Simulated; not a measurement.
ZrTaC2:

```
Ta Zr C
1.0
     1.61628    0.93316    5.30647
    -1.61628    0.93316    5.30647
     0.00000   -1.86631    5.30647
Ta Zr C
1 1 2
Cartesian
  0.0000 0.0000 7.9597
  0.0000 0.0000 0.0000
  0.0000 0.0000 3.9047
  0.0000 0.0000 12.0148
```

The cell comes from a database or a generator and needn't be the stable form of this composition.

| Quantity | Value |
| --- | --- |
| Program | unnamed code |
| Task | single point |
| Functional | PBEsol |
| Potentials or basis | built-in PAW |
| Cutoff | 420 eV (not typed: the program's choice for these potentials) |
| k mesh | 10 × 10 × 10 |
| Occupations | fermi-dirac, width 0.05 eV |
| Spin | no spin polarisation |

On this cell: pressure -6.1 GPa; largest force 0.004 eV/Å; band gap on the k mesh none (metal or under the smearing width).

The same run follows on a disturbed copy (atoms moved at random, drawn with an rms of 0.05 Å):

```
CELL_PARAMETERS angstrom
1.61628 0.93316 5.30647
-1.61628 0.93316 5.30647
0.00000 -1.86631 5.30647
ATOMIC_POSITIONS crystal
Ta 0.49134 0.50661 0.49471
Zr 0.99603 0.99393 0.00445
C 0.26255 0.23642 0.23886
C 0.75792 0.76184 0.75710
```

Problem. What changes?

Solution. The energy (extrapolated to zero smearing) moves by +24.8 meV/atom; pressure -4.8 GPa; largest force 1.377 eV/Å; band gap on the k mesh none (metal or under the smearing width).

Forces on the atoms (eV/Å):
```
Ta   0.360  0.030  1.110
Zr   0.227  0.333  0.496
C   -0.616 -0.301 -0.231
C    0.029 -0.062 -1.376
```

Stress tensor (GPa, compression positive):
```
-4.57  0.46  0.26
 0.46 -5.04  0.17
 0.26  0.17 -4.91
```

Caveats: the PAW data sets come from PBE, with cores solved anew for the run's functional, which leaves a small shift of forces and pressure.

Cost: of two timed runs behind this (PBEsol single point; inputs of 4 atoms), the shorter needed 3.7 s of wall time and the longer 23 s, on one thread of Intel Xeon at 2.3 GHz. Launch command: `dft run input.yaml --threads 1 --pin off --max-ram 3584MiB --backend cpu --events-out ev --progress --plain --runs-dir out`. The hosts were shared, and the program was a development build.
